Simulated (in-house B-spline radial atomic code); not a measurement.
# No¹⁰¹⁺: other nuclei and constants

Thought experiments on No¹⁰¹⁺: change the nuclear charge and the speed of light, one thing at a time, and follow the levels.

Program: in-house B-spline radial atomic code version 1. Level of theory: Dirac-Hartree-Fock, average of configuration, Fermi nucleus, basis-set limit. These are calculated values, not measurements, unless marked.

**1. The atom as given**

| Property | Result |
| --- | --- |
| element | nobelium (Z = 102) |
| charge | +101 |
| electrons | 1 |
| configuration | 1s1 |
| Hamiltonian | Dirac-Coulomb |
| nucleus | Fermi, rms radius 5.899 fm |

Input settings:

```ini
Z = 102
electrons = 1.0
configuration = 1s1
hamiltonian = dirac
method = hf
spin_polarised = False
nucleus = fermi
rms_radius = 5.8989240695087215
mass_number = 259
atomic_mass = 259.100998364
speed_of_light = 137.035999084
```

The reference is known from an earlier run: -6217.621728 hartree (electron-nucleus part -15359.7240, recoil term 0.01316422) in all. Up to eight levels, counted from the top:

```
orbital  occupation  energy (eV)  <r> (bohr)
  1s1/2           1    -169190.1     0.01150
```

**2. Speed of light × 1.02**

Settings: those of step 1 with these lines changed.

```diff
@@ -10,2 +10,2 @@
 atomic_mass = 259.100998364
-speed_of_light = 137.035999084
+speed_of_light = 139.77671906568
```

Results of the run (chosen fields of its result record, rounded):

```text
{
  "status": "converged",
  "scf [iteration, energy, orbital gradient]": [
    [1, -6161.37110011, 1.81e-09],
    [2, -6161.37110011, 1.75e-09]
  ],
  "energy [hartree]": {"total": -6161.37110011, "kinetic": 8871.43102305, "nuclear": -15032.8021232, "coulomb": -7.1054273576e-15},
  "orbitals [hartree, bohr; first row names the columns]": [
    ["name", "occ", "eps", "<r>"],
    ["1s1/2", 1.0, -6161.3711001, 0.011649]
  ],
  "sum_r [bohr^k]": {"-1": 147.5035, "1": 0.01164898, "2": 0.0001927945},
  "energy_minus_base [hartree]": 56.2506283
}
```

It took 0.02 s on 1 thread, shared host.

energy_minus_base is the energy less that of the reference run.

**3. Speed of light × 0.98**

Settings: those of step 2 with these lines changed.

```diff
@@ -10,2 +10,2 @@
 atomic_mass = 259.100998364
-speed_of_light = 139.77671906568
+speed_of_light = 134.29527910232
```

Results of the run:

```text
{
  "status": "converged",
  "scf [iteration, energy, orbital gradient]": [
    [1, -6279.70206652, 1.63e-09],
    [2, -6279.70206652, 1.68e-09]
  ],
  "energy [hartree]": {"total": -6279.70206652, "kinetic": 9448.62348374, "nuclear": -15728.3255503, "coulomb": -7.1054273576e-15},
  "orbitals [hartree, bohr; first row names the columns]": [
    ["name", "occ", "eps", "<r>"],
    ["1s1/2", 1.0, -6279.7020665, 0.011337]
  ],
  "sum_r [bohr^k]": {"-1": 154.3572, "1": 0.01133678, "2": 0.0001840812},
  "energy_minus_base [hartree]": -62.0803381
}
```

Wall time 0.02 s (1 thread, shared host).

**4. Speed of light × 2**

Settings: those of step 3 with these lines changed.

```diff
@@ -10,2 +10,2 @@
 atomic_mass = 259.100998364
-speed_of_light = 134.29527910232
+speed_of_light = 274.071998168
```

Results of the run:

```text
{
  "status": "converged",
  "scf [iteration, energy, orbital gradient]": [
    [1, -5394.01553173, 4.21e-09],
    [2, -5394.01553173, 3.42e-09]
  ],
  "energy [hartree]": {"total": -5394.01553173, "kinetic": 5805.7406115, "nuclear": -11199.7561432},
  "orbitals [hartree, bohr; first row names the columns]": [
    ["name", "occ", "eps", "<r>"],
    ["1s1/2", 1.0, -5394.0155317, 0.014007]
  ],
  "sum_r [bohr^k]": {"-1": 109.8178, "1": 0.01400659, "2": 0.0002648494},
  "energy_minus_base [hartree]": 823.606197
}
```

Run time: 0.02 s. Hardware: 1 thread, shared host.

**5. Speed of light × 100**

Settings: those of step 4 with these lines changed.

```diff
@@ -10,2 +10,2 @@
 atomic_mass = 259.100998364
-speed_of_light = 274.071998168
+speed_of_light = 13703.5999084
```

Results of the run:

```text
{
  "status": "converged",
  "scf [iteration, energy, orbital gradient]": [
    [1, -5201.1921894, 1.54e-07],
    [2, -5201.1921894, 1.49e-07]
  ],
  "energy [hartree]": {"total": -5201.1921894, "kinetic": 5199.59335417, "nuclear": -10400.7855436, "coulomb": -3.5527136788e-15},
  "orbitals [hartree, bohr; first row names the columns]": [
    ["name", "occ", "eps", "<r>"],
    ["1s1/2", 1.0, -5201.1921894, 0.014708]
  ],
  "sum_r [bohr^k]": {"-1": 101.9771, "1": 0.0147081, "2": 0.0002884307},
  "energy_minus_base [hartree]": 1016.42954
}
```

Wall time 0.02 s (1 thread, shared host).

**6. Nuclear charge +0.1**

Settings: those of step 5 with these lines changed.

```diff
@@ -1,2 +1,2 @@
-Z = 102
+Z = 102.1
 electrons = 1.0
@@ -10,2 +10,2 @@
 atomic_mass = 259.100998364
-speed_of_light = 13703.5999084
+speed_of_light = 137.035999084
```

Results of the run:

```text
{
  "status": "converged",
  "scf [iteration, energy, orbital gradient]": [
    [1, -6232.69588544, 1.97e-09],
    [2, -6232.69588544, 1.82e-09]
  ],
  "energy [hartree]": {"total": -6232.69588544, "kinetic": 9173.96615908, "nuclear": -15406.6620445, "coulomb": -1.42108547152e-14},
  "orbitals [hartree, bohr; first row names the columns]": [
    ["name", "occ", "eps", "<r>"],
    ["1s1/2", 1.0, -6232.6958854, 0.01148]
  ],
  "sum_r [bohr^k]": {"-1": 151.0378, "1": 0.01148024, "2": 0.0001880062},
  "energy_minus_base [hartree]": -15.074157
}
```

Run time: 0.02 s. Hardware: 1 thread, shared host.

**7. Nuclear charge +0.5**

Settings: those of step 6 with these lines changed.

```diff
@@ -1,2 +1,2 @@
-Z = 102.1
+Z = 102.5
 electrons = 1.0
```

Results of the run:

```text
{
  "status": "converged",
  "scf [iteration, energy, orbital gradient]": [
    [1, -6293.30617012, 1.8e-09],
    [2, -6293.30617012, 1.71e-09]
  ],
  "energy [hartree]": {"total": -6293.30617012, "kinetic": 9302.70399138, "nuclear": -15596.0101615, "coulomb": 7.1054273576e-15},
  "orbitals [hartree, bohr; first row names the columns]": [
    ["name", "occ", "eps", "<r>"],
    ["1s1/2", 1.0, -6293.3061701, 0.011405]
  ],
  "sum_r [bohr^k]": {"-1": 152.3009, "1": 0.01140511, "2": 0.0001857004},
  "energy_minus_base [hartree]": -75.6844417
}
```

It took 0.02 s on 1 thread, shared host.

**8. Results**

All values are changes from the reference run; energy changes under 2e-04 eV count as noise.

| change | Δ total energy (eV) | Δ 1s1/2 level (eV) |
| --- | --- | --- |
| speed of light × 1.02 | +1531 | +1531 |
| speed of light × 0.98 | -1689 | -1689 |
| speed of light × 2 | +2.241e+04 | +2.241e+04 |
| speed of light × 100 | +2.766e+04 | +2.766e+04 |
| nuclear charge +0.1 | -410.2 | -410.2 |
| nuclear charge +0.5 | -2059 | -2059 |

What this shows: The largest shift, +2.766e+04 eV, belongs to the run "speed of light × 100". With the speed of light a hundred times larger relativity all but vanishes, so that run measures the relativistic lowering of the energy: 27658 eV. Adding 0.1 to the nuclear charge changes the energy by -15.074 hartree; 0.1 times the Hellmann-Feynman slope (electron-nucleus energy over Z) gives -15.059 hartree to first order.
